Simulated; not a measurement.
# C₆H₁₄AlCl: a spread of methods and bases, part 2 of 2

Gaussian basis; the settings change from run to run. The steps go on from the part before.

**6. wB97/ANO-RCC-VTZP**

Options: atoms shaken by 0.03 Å, the search for lower states set to full.

Input file in.yaml:

```yaml
crystal:
  periodic: [false, false, false]
  atoms:
    - {symbol: C, position_ang: [-1.255830, -2.571005, 1.133046]}
    - {symbol: C, position_ang: [-1.003542, -1.367454, 0.186450]}
    - {symbol: C, position_ang: [-2.339172, -0.560519, 0.094692]}
    - {symbol: Al, position_ang: [0.594082, -0.239247, 0.610293]}
    - {symbol: Cl, position_ang: [1.894647, -0.926456, 2.210314]}
    - {symbol: C, position_ang: [0.906587, 1.432313, -0.242909]}
    - {symbol: C, position_ang: [2.256117, 2.078820, 0.084944]}
    - {symbol: C, position_ang: [0.786732, 1.295359, -1.757955]}
    - {symbol: H, position_ang: [-1.484613, -2.284798, 2.109876]}
    - {symbol: H, position_ang: [-0.319856, -3.239863, 1.195060]}
    - {symbol: H, position_ang: [-2.055710, -3.224876, 0.842547]}
    - {symbol: H, position_ang: [-0.806108, -1.779175, -0.814080]}
    - {symbol: H, position_ang: [-3.092729, -1.134749, -0.304341]}
    - {symbol: H, position_ang: [-2.541588, -0.145722, 1.081405]}
    - {symbol: H, position_ang: [-2.155398, 0.315992, -0.581207]}
    - {symbol: H, position_ang: [0.093545, 2.125543, 0.069897]}
    - {symbol: H, position_ang: [3.084449, 1.390691, -0.152848]}
    - {symbol: H, position_ang: [2.362317, 2.244589, 1.183775]}
    - {symbol: H, position_ang: [2.412022, 3.041170, -0.447274]}
    - {symbol: H, position_ang: [0.892472, 2.229315, -2.341355]}
    - {symbol: H, position_ang: [1.540371, 0.586226, -2.210625]}
    - {symbol: H, position_ang: [-0.095182, 0.846151, -2.106459]}
basis:
  gaussian: {orbitals: ANO-RCC-VTZP}
hamiltonian: {xc: {name: wB97}}
scf: {lower_state_search: full}
output: {forces: true}
```

Launch:

```
dft run in.yaml --threads 4 --pin off --events-out ev --progress --plain --max-ram 66560MiB --backend cuda --devices 0, --max-vram 37GiB
```

Output:

```text
Functional definition: wB97
  name "wB97"
  cite "Chai & Head-Gordon, J. Chem. Phys. 128, 084106 (2008) doi:10.1063/1.2834918"
  cite "Becke, J. Chem. Phys. 107, 8554 (1997) doi:10.1063/1.475007"
  parameter omega = 0.4/bohr
  parameter cx1 = 1.13116
  parameter cx2 = -2.74915
  parameter cx3 = 12.0900
  parameter cx4 = -5.71642
  parameter css1 = -2.55352
  parameter css2 = 11.8926
  parameter css3 = -26.9452
  parameter css4 = 17.0927
  parameter cos1 = 3.99051
  parameter cos2 = -17.0066
  parameter cos3 = 1.07292
  parameter cos4 = 8.88211
  # The coefficients of nought are those of the uniform gas.
  exchange = spin_sum(e_x_unif_sr(omega)*poly(b97_u_x, 1, cx1, cx2, cx3, cx4)) + exact_x_lr(omega)
  correlation = spin_sum(e_c_pw_same_spin*poly(b97_u_same, 1, css1, css2, css3, css4))
      + integral(e_c_pw_opposite_spin*poly(b97_u_opposite, 1, cos1, cos2, cos3, cos4))
2784 factors; their error is unknown
1124 factors; integrals over basis functions are off by at most 1.5e-5 eV
mean field evaluation 1: about -25619.7094 eV, gradient 5.6e1 eV
mean field evaluation 2: about -25623.9997 eV, gradient 4.0e1 eV
mean field evaluation 4: about -25627.5759 eV, gradient 1.3e0 eV
mean field evaluation 8: about -25627.5147 eV, gradient 3.7e-1 eV
mean field evaluation 16: about -25627.5149 eV, gradient 6.8e-5 eV
mean field -25627.51485056 eV, -941.7937998048 hartree, gradient 2.0e-5 eV, S^2 0.000000; 0 other end points of the search recorded, 0 dependent functions left out
the calculation of the forces begins
reference -25627.51482809 eV, -941.7937989789 hartree; 40, 40 occupied and 404, 404 virtual orbitals, 2784 factors
Total energy: -25627.51482809 eV, -941.7937989789 hartree
Relativity: scalar
Atom 0 at    -1.255830    -2.571005     1.133046 Å, force     2.802373    -1.064951    -1.462008 eV/Å
Atom 1 at    -1.003542    -1.367454     0.186450 Å, force    -0.616922    -0.388752     0.460035 eV/Å
Atom 2 at    -2.339172    -0.560519     0.094692 Å, force     3.649735     2.314423     0.104026 eV/Å
Atom 3 at     0.594082    -0.239247     0.610293 Å, force    -0.514176    -1.272484     1.026302 eV/Å
Atom 4 at     1.894647    -0.926456     2.210314 Å, force    -0.449912     0.296714    -0.688388 eV/Å
Atom 5 at     0.906587     1.432313    -0.242909 Å, force     0.181869     1.250849    -0.597849 eV/Å
Atom 6 at     2.256117     2.078820     0.084944 Å, force     0.353363     0.075537     0.981336 eV/Å
Atom 7 at     0.786732     1.295359    -1.757955 Å, force     1.766481    -0.403332    -1.104101 eV/Å
Atom 8 at    -1.484613    -2.284798     2.109876 Å, force    -0.237146     0.776942     1.815690 eV/Å
Atom 9 at    -0.319856    -3.239863     1.195060 Å, force    -1.297854     0.933126     0.011965 eV/Å
Atom 10 at    -2.055710    -3.224876     0.842547 Å, force    -0.622431    -0.264015    -0.634293 eV/Å
Atom 11 at    -0.806108    -1.779175    -0.814080 Å, force     0.008820     0.003213    -0.039722 eV/Å
Atom 12 at    -3.092729    -1.134749    -0.304341 Å, force    -2.036347    -1.355974    -0.669696 eV/Å
Atom 13 at    -2.541588    -0.145722     1.081405 Å, force    -0.548362    -0.115497     0.034698 eV/Å
Atom 14 at    -2.155398     0.315992    -0.581207 Å, force    -0.457294    -0.533152     0.416622 eV/Å
Atom 15 at     0.093545     2.125543     0.069897 Å, force     0.312326    -0.287120     0.012556 eV/Å
Atom 16 at     3.084449     1.390691    -0.152848 Å, force    -0.161512     0.281042    -0.201565 eV/Å
Atom 17 at     2.362317     2.244589     1.183775 Å, force    -0.096859     0.134210    -0.702678 eV/Å
Atom 18 at     2.412022     3.041170    -0.447274 Å, force    -0.066166    -0.501243     0.259320 eV/Å
Atom 19 at     0.892472     2.229315    -2.341355 Å, force     0.056066    -0.108180     0.524077 eV/Å
Atom 20 at     1.540371     0.586226    -2.210625 Å, force    -0.181602     0.744493     0.656359 eV/Å
Atom 21 at    -0.095182     0.846151    -2.106459 Å, force    -1.844450    -0.515850    -0.202686 eV/Å
Dipole moment:    -0.275085     0.178654    -0.404217 e Å
```

It took 14 s on 1 × H100 (card shared with other runs) with 4 threads of AMD EPYC 7R13, shared host; peak host memory 1.8 GiB.

Largest force 4.323 eV/Å, dipole 2.50 D.

**7. rPW86-PBE/aug-pcseg-2**

This run has D4 dispersion.

Input file in.yaml:

```yaml
crystal:
  periodic: [false, false, false]
  atoms:
    - {symbol: C, position_ang: [-1.199519, -2.594534, 1.134739]}
    - {symbol: C, position_ang: [-1.001911, -1.400877, 0.205379]}
    - {symbol: C, position_ang: [-2.273716, -0.552900, 0.107528]}
    - {symbol: Al, position_ang: [0.549163, -0.275059, 0.638462]}
    - {symbol: Cl, position_ang: [1.870589, -0.927060, 2.157867]}
    - {symbol: C, position_ang: [0.936137, 1.425348, -0.266964]}
    - {symbol: C, position_ang: [2.271328, 2.057797, 0.113726]}
    - {symbol: C, position_ang: [0.804226, 1.270804, -1.785117]}
    - {symbol: H, position_ang: [-1.408236, -2.273033, 2.159621]}
    - {symbol: H, position_ang: [-0.316484, -3.236263, 1.177595]}
    - {symbol: H, position_ang: [-2.046121, -3.212053, 0.811259]}
    - {symbol: H, position_ang: [-0.790388, -1.787754, -0.804028]}
    - {symbol: H, position_ang: [-3.122901, -1.152489, -0.241018]}
    - {symbol: H, position_ang: [-2.558071, -0.141479, 1.081808]}
    - {symbol: H, position_ang: [-2.166793, 0.289420, -0.582530]}
    - {symbol: H, position_ang: [0.133010, 2.103646, 0.061995]}
    - {symbol: H, position_ang: [3.112766, 1.424869, -0.184065]}
    - {symbol: H, position_ang: [2.361194, 2.218363, 1.190544]}
    - {symbol: H, position_ang: [2.405437, 3.027231, -0.381143]}
    - {symbol: H, position_ang: [0.910456, 2.237368, -2.291655]}
    - {symbol: H, position_ang: [1.582213, 0.615745, -2.191293]}
    - {symbol: H, position_ang: [-0.161676, 0.852708, -2.084016]}
basis:
  gaussian: {orbitals: aug-pcseg-2}
hamiltonian: {xc: {name: rPW86-PBE}, dispersion: d4}
```

Launched as before.

Output:

```text
Functional definition: rPW86-PBE
  name "rPW86-PBE"
  cite "Murray, Lee & Langreth, J. Chem. Theory Comput. 5, 2754 (2009) doi:10.1021/ct900365q"
  cite "Perdew, Burke & Ernzerhof, Phys. Rev. Lett. 77, 3865 (1996) doi:10.1103/PhysRevLett.77.3865"
  parent pbe
  exchange = rpw86_x
  correlation = pbe_c
2713 factors; their error is unknown
mean field evaluation 1: about -25567.9998 eV, gradient 1.3e2 eV
mean field evaluation 2: about -25345.3654 eV, gradient 2.8e2 eV
mean field evaluation 4: about -25606.2486 eV, gradient 3.5e1 eV
mean field evaluation 8: about -25609.1741 eV, gradient 1.2e-1 eV
mean field evaluation 16: about -25609.0702 eV, gradient 1.6e-3 eV
mean field -25609.07024937 eV, -941.1159732130 hartree, gradient 2.1e-5 eV, S^2 0.000000; 0 other end points of the search recorded, 0 dependent functions left out
reference -25609.07047404 eV, -941.1159814694 hartree; 40, 40 occupied and 658, 658 virtual orbitals, 2713 factors
Total energy: -25609.68248979 eV, -941.1384726336 hartree
```

Run time: 6 s. Hardware: 1 × H100 (card shared with other runs) with 4 threads of AMD EPYC 7R13, shared host; peak host memory 1.3 GiB.

**8. rPW86-PBE/pcseg-2**

This run has multiplicity 3, D3(BJ) with three-body dispersion, the search for lower states set to off.

Edit in.yaml of step 7 so:

```diff
@@ -26,3 +26,6 @@
 basis:
-  gaussian: {orbitals: aug-pcseg-2}
-hamiltonian: {xc: {name: rPW86-PBE}, dispersion: d4}
+  gaussian: {orbitals: pcseg-2}
+magnetization: {spin_polarized: true, initial_magnetization: 2}
+hamiltonian: {xc: {name: rPW86-PBE}, dispersion: d3bjatm}
+scf: {lower_state_search: off}
+output: {forces: true}
```

Launched as before.

Output:

```text
Functional definition: rPW86-PBE
  name "rPW86-PBE"
  cite "Murray, Lee & Langreth, J. Chem. Theory Comput. 5, 2754 (2009) doi:10.1021/ct900365q"
  cite "Perdew, Burke & Ernzerhof, Phys. Rev. Lett. 77, 3865 (1996) doi:10.1103/PhysRevLett.77.3865"
  parent pbe
  exchange = rpw86_x
  correlation = pbe_c
these checks for a lower state are left out or cut short: stability, starts, cluster_reference, orbital_swaps, neighbouring_geometries, increment
2218 factors; their error is unknown
mean field evaluation 1: about -25555.7785 eV, gradient 9.4e1 eV
mean field evaluation 2: about -25186.7430 eV, gradient 2.4e2 eV
mean field evaluation 4: about -25594.5126 eV, gradient 4.3e1 eV
mean field evaluation 8: about -25605.0487 eV, gradient 1.1e0 eV
mean field evaluation 16: about -25604.9579 eV, gradient 4.2e-2 eV
mean field evaluation 32: about -25604.9579 eV, gradient 8.3e-6 eV
mean field -25604.95786088 eV, -940.9648457235 hartree, gradient 8.3e-6 eV, S^2 2.002871; 0 other end points of the search recorded, 0 dependent functions left out
the calculation of the forces begins
reference -25604.95805554 eV, -940.9648528771 hartree; 41, 39 occupied and 403, 405 virtual orbitals, 2218 factors
Total energy: -25605.53700613 eV, -940.9861289190 hartree
Atom 0 at    -1.199519    -2.594534     1.134739 Å, force     0.690776     0.260886     0.504202 eV/Å
Atom 1 at    -1.001911    -1.400877     0.205379 Å, force    -2.369560    -1.241628    -1.021836 eV/Å
Atom 2 at    -2.273716    -0.552900     0.107528 Å, force     0.273293     0.473711     0.270722 eV/Å
Atom 3 at     0.549163    -0.275059     0.638462 Å, force     0.876930    -0.432670     1.008488 eV/Å
Atom 4 at     1.870589    -0.927060     2.157867 Å, force     0.423682    -0.209303     0.487299 eV/Å
Atom 5 at     0.936137     1.425348    -0.266964 Å, force     0.085006     2.369614    -1.605125 eV/Å
Atom 6 at     2.271328     2.057797     0.113726 Å, force     0.199198    -0.700813     0.518545 eV/Å
Atom 7 at     0.804226     1.270804    -1.785117 Å, force    -0.000060    -0.608416     0.043450 eV/Å
Atom 8 at    -1.408236    -2.273033     2.159621 Å, force    -0.064048     0.044599     0.073047 eV/Å
Atom 9 at    -0.316484    -3.236263     1.177595 Å, force     0.043273    -0.057675    -0.046563 eV/Å
Atom 10 at    -2.046121    -3.212053     0.811259 Å, force    -0.124884     0.074004    -0.225585 eV/Å
Atom 11 at    -0.790388    -1.787754    -0.804028 Å, force     0.360531     0.158145     0.000945 eV/Å
Atom 12 at    -3.122901    -1.152489    -0.241018 Å, force    -0.077942    -0.266901    -0.170270 eV/Å
Atom 13 at    -2.558071    -0.141479     1.081808 Å, force     0.040371     0.014679     0.084713 eV/Å
Atom 14 at    -2.166793     0.289420    -0.582530 Å, force    -0.005929     0.021805    -0.069930 eV/Å
Atom 15 at     0.133010     2.103646     0.061995 Å, force    -0.139810    -0.267401     0.253255 eV/Å
Atom 16 at     3.112766     1.424869    -0.184065 Å, force     0.062692    -0.043685    -0.074690 eV/Å
Atom 17 at     2.361194     2.218363     1.190544 Å, force    -0.029434     0.050856     0.062954 eV/Å
Atom 18 at     2.405437     3.027231    -0.381143 Å, force    -0.203124     0.088057    -0.151755 eV/Å
Atom 19 at     0.910456     2.237368    -2.291655 Å, force    -0.032779     0.321674     0.042759 eV/Å
Atom 20 at     1.582213     0.615745    -2.191293 Å, force     0.061456    -0.064918     0.032381 eV/Å
Atom 21 at    -0.161676     0.852708    -2.084016 Å, force    -0.069637     0.015381    -0.017006 eV/Å
Dipole moment:    -0.484367     0.239066    -0.556952 e Å
Checks for a lower state left out: stability, starts, cluster_reference, orbital_swaps, neighbouring_geometries, increment
```

Run time: 6.5 s. Hardware: 1 × H100 (card shared with other runs) with 4 threads of AMD EPYC 7R13, shared host; peak host memory 1.1 GiB.

Largest force 2.864 eV/Å, dipole 3.73 D, ⟨S²⟩ 2.003.

**9. wB97/def2-SVP**

Options: charge +1, multiplicity 2.

Edit in.yaml of step 8 so:

```diff
@@ -26,6 +26,5 @@
 basis:
-  gaussian: {orbitals: pcseg-2}
-magnetization: {spin_polarized: true, initial_magnetization: 2}
-hamiltonian: {xc: {name: rPW86-PBE}, dispersion: d3bjatm}
-scf: {lower_state_search: off}
-output: {forces: true}
+  gaussian: {orbitals: def2-SVP}
+total_charge: 1
+magnetization: {spin_polarized: true, initial_magnetization: 1}
+hamiltonian: {xc: {name: wB97}}
```

Launch:

```
dft run in.yaml --threads 4 --pin off --events-out ev --progress --plain --max-ram 66560MiB --backend cpu
```

Output:

```text
Functional definition: wB97
  name "wB97"
  cite "Chai & Head-Gordon, J. Chem. Phys. 128, 084106 (2008) doi:10.1063/1.2834918"
  cite "Becke, J. Chem. Phys. 107, 8554 (1997) doi:10.1063/1.475007"
  parameter omega = 0.4/bohr
  parameter cx1 = 1.13116
  parameter cx2 = -2.74915
  parameter cx3 = 12.0900
  parameter cx4 = -5.71642
  parameter css1 = -2.55352
  parameter css2 = 11.8926
  parameter css3 = -26.9452
  parameter css4 = 17.0927
  parameter cos1 = 3.99051
  parameter cos2 = -17.0066
  parameter cos3 = 1.07292
  parameter cos4 = 8.88211
  # The coefficients of nought are those of the uniform gas.
  exchange = spin_sum(e_x_unif_sr(omega)*poly(b97_u_x, 1, cx1, cx2, cx3, cx4)) + exact_x_lr(omega)
  correlation = spin_sum(e_c_pw_same_spin*poly(b97_u_same, 1, css1, css2, css3, css4))
      + integral(e_c_pw_opposite_spin*poly(b97_u_opposite, 1, cos1, cos2, cos3, cos4))
2148 factors; their error is unknown
708 factors; integrals over basis functions are off by at most 1.6e-5 eV
mean field evaluation 1: about -25544.7646 eV, gradient 3.6e1 eV
mean field evaluation 2: about -25549.1296 eV, gradient 2.3e1 eV
mean field evaluation 4: about -25551.6461 eV, gradient 8.8e-1 eV
mean field evaluation 8: about -25551.6701 eV, gradient 6.6e-2 eV
mean field evaluation 16: about -25551.5631 eV, gradient 4.1e-4 eV
mean field -25551.56310516 eV, -939.0026246429 hartree, gradient 5.3e-5 eV, S^2 0.771638; 2 other end points of the search recorded, 0 dependent functions left out
reference -25551.56309274 eV, -939.0026241867 hartree; 40, 39 occupied and 150, 151 virtual orbitals, 2148 factors
Total energy: -25551.56309274 eV, -939.0026241867 hartree
```

Run time: 27 s. Hardware: 4 threads of AMD EPYC 7R13, shared host; peak memory 1.4 GiB.

⟨S²⟩ 0.772.

**10. r2SCAN0/cc-pVTZ**

This run has D3(BJ) dispersion.

Edit in.yaml of step 9 so:

```diff
@@ -26,5 +26,4 @@
 basis:
-  gaussian: {orbitals: def2-SVP}
-total_charge: 1
-magnetization: {spin_polarized: true, initial_magnetization: 1}
-hamiltonian: {xc: {name: wB97}}
+  gaussian: {orbitals: cc-pVTZ}
+hamiltonian: {xc: {name: r2SCAN0}, dispersion: d3bj}
+output: {forces: true}
```

Launch:

```
dft run in.yaml --threads 4 --pin off --events-out ev --progress --plain --max-ram 66560MiB --backend cuda --devices 0, --max-vram 37GiB
```

Output:

```text
Warning: the engine holds no damping parameters fitted to this dispersion correction and functional, so the run takes those fitted to r2scan0 beside the three-body term, which d3bj leaves out (hamiltonian.dispersion, under Limitations)
Functional definition: r2SCAN0
  name "r2SCAN0"
  cite "Bursch, Neugebauer, Ehlert & Grimme, J. Chem. Phys. 156, 134105 (2022) doi:10.1063/5.0086040"
  cite "Furness, Kaplan, Ning, Perdew & Sun, J. Phys. Chem. Lett. 11, 8208 (2020) doi:10.1021/acs.jpclett.0c02405"
  cite "Furness, Kaplan, Ning, Perdew & Sun, J. Phys. Chem. Lett. 11, 9248 (2020) doi:10.1021/acs.jpclett.0c03077"
  parent r2scan
  parameter a = 0.25
  parameter k0 = 0.174
  parameter k1 = 0.065
  parameter a1 = 4.9479
  exchange = (1 - a)*r2scan_x(k0 = k0, k1 = k1, a1 = a1) + a*exact_x
  correlation = r2scan_c
2462 factors; their error is unknown
mean field evaluation 1: about -25552.8506 eV, gradient 8.3e1 eV
mean field evaluation 2: about -25546.9892 eV, gradient 9.4e1 eV
mean field evaluation 4: about -25569.2887 eV, gradient 3.4e0 eV
mean field evaluation 8: about -25569.3257 eV, gradient 4.7e-2 eV
mean field evaluation 16: about -25569.3935 eV, gradient 9.0e-5 eV
mean field -25569.39349857 eV, -939.6578795150 hartree, gradient 1.8e-5 eV, S^2 0.000000; 0 other end points of the search recorded, 0 dependent functions left out
the calculation of the forces begins
reference -25569.39351168 eV, -939.6578799970 hartree; 40, 40 occupied and 404, 404 virtual orbitals, 2462 factors
Total energy: -25569.59825609 eV, -939.6654042151 hartree
Atom 0 at    -1.199519    -2.594534     1.134739 Å, force    -0.033038    -0.100521     0.068036 eV/Å
Atom 1 at    -1.001911    -1.400877     0.205379 Å, force     0.057778    -0.019628    -0.096064 eV/Å
Atom 2 at    -2.273716    -0.552900     0.107528 Å, force    -0.119983     0.049510    -0.011655 eV/Å
Atom 3 at     0.549163    -0.275059     0.638462 Å, force    -0.030662     0.015387    -0.035187 eV/Å
Atom 4 at     1.870589    -0.927060     2.157867 Å, force     0.001260    -0.000845     0.001548 eV/Å
Atom 5 at     0.936137     1.425348    -0.266964 Å, force    -0.090930     0.036286     0.058320 eV/Å
Atom 6 at     2.271328     2.057797     0.113726 Å, force     0.106518     0.063606     0.016396 eV/Å
Atom 7 at     0.804226     1.270804    -1.785117 Å, force    -0.002780     0.011435    -0.130164 eV/Å
Atom 8 at    -1.408236    -2.273033     2.159621 Å, force     0.033124    -0.041938    -0.164668 eV/Å
Atom 9 at    -0.316484    -3.236263     1.177595 Å, force    -0.142578     0.107976    -0.009654 eV/Å
Atom 10 at    -2.046121    -3.212053     0.811259 Å, force     0.133222     0.098672     0.053844 eV/Å
Atom 11 at    -0.790388    -1.787754    -0.804028 Å, force    -0.049539     0.048164     0.142657 eV/Å
Atom 12 at    -3.122901    -1.152489    -0.241018 Å, force     0.133089     0.095355     0.058498 eV/Å
Atom 13 at    -2.558071    -0.141479     1.081808 Å, force     0.050881    -0.068717    -0.150327 eV/Å
Atom 14 at    -2.166793     0.289420    -0.582530 Å, force    -0.011606    -0.134795     0.111905 eV/Å
Atom 15 at     0.133010     2.103646     0.061995 Å, force     0.120334    -0.083181    -0.061078 eV/Å
Atom 16 at     3.112766     1.424869    -0.184065 Å, force    -0.138554     0.093904     0.043287 eV/Å
Atom 17 at     2.361194     2.218363     1.190544 Å, force    -0.018893    -0.028102    -0.175768 eV/Å
Atom 18 at     2.405437     3.027231    -0.381143 Å, force    -0.018953    -0.154911     0.077067 eV/Å
Atom 19 at     0.910456     2.237368    -2.291655 Å, force    -0.013868    -0.154302     0.078819 eV/Å
Atom 20 at     1.582213     0.615745    -2.191293 Å, force    -0.119500     0.102637     0.071272 eV/Å
Atom 21 at    -0.161676     0.852708    -2.084016 Å, force     0.154675     0.064009     0.052915 eV/Å
Dipole moment:    -0.269773     0.133061    -0.310207 e Å
```

Wall time 5.5 s (1 × H100 (card shared with other runs) with 4 threads of AMD EPYC 7R13, shared host); peak host memory 1.1 GiB.

Largest force 0.179 eV/Å, dipole 2.08 D.

**11. All runs side by side**

```
                 level  charge  multiplicity               geometry  functions  energy (eV)   time
          SPW92/6-31G*       0             1                relaxed        156   -25440.437  1.5 s
rPW86-PBE/ANO-RCC-VTZP       0             1  relaxed, point charge        444   -25597.400  7.5 s
   wB97X-V/aug-pcseg-2       0             1                relaxed        698   -25571.243    8 s
          HSE06/6-31G*       0             1                relaxed        156   -25555.994    3 s
     wB97/ANO-RCC-VTZP       0             1                 shaken        444   -25627.515   14 s
 rPW86-PBE/aug-pcseg-2       0             1                relaxed        698   -25609.682    6 s
     rPW86-PBE/pcseg-2       0             3                relaxed        444   -25605.537  6.5 s
         wB97/def2-SVP       1             2                relaxed        190   -25551.563   27 s
       r2SCAN0/cc-pVTZ       0             1                relaxed        444   -25569.598  5.5 s
```

**12. What came out**

What follows sums up all 2 parts.

```
                                         quantity                value
                                             runs                    9
                                         quickest  SPW92/6-31G*, 1.5 s
                                          slowest  wB97/def2-SVP, 27 s
spread of total energies, same state and geometry             169.2 eV
                  dipole, same state and geometry       2.08 to 2.38 D
```

Run time spans a factor of 18, from SPW92/6-31G* to wB97/def2-SVP. The jobs differ in tasks and options as well as level. Total energies at one charge and spin differ by 169 eV between levels, so only differences within one level mean anything. At the PBE0-D4/def2-TZVP geometry and in the same state, runs without warnings or point charges leave forces up to 0.64 eV/Å (SPW92/6-31G*), against 4.3 eV/Å where the atoms were moved. At that geometry and state the dipole changes by 15 % between the lowest and highest value.
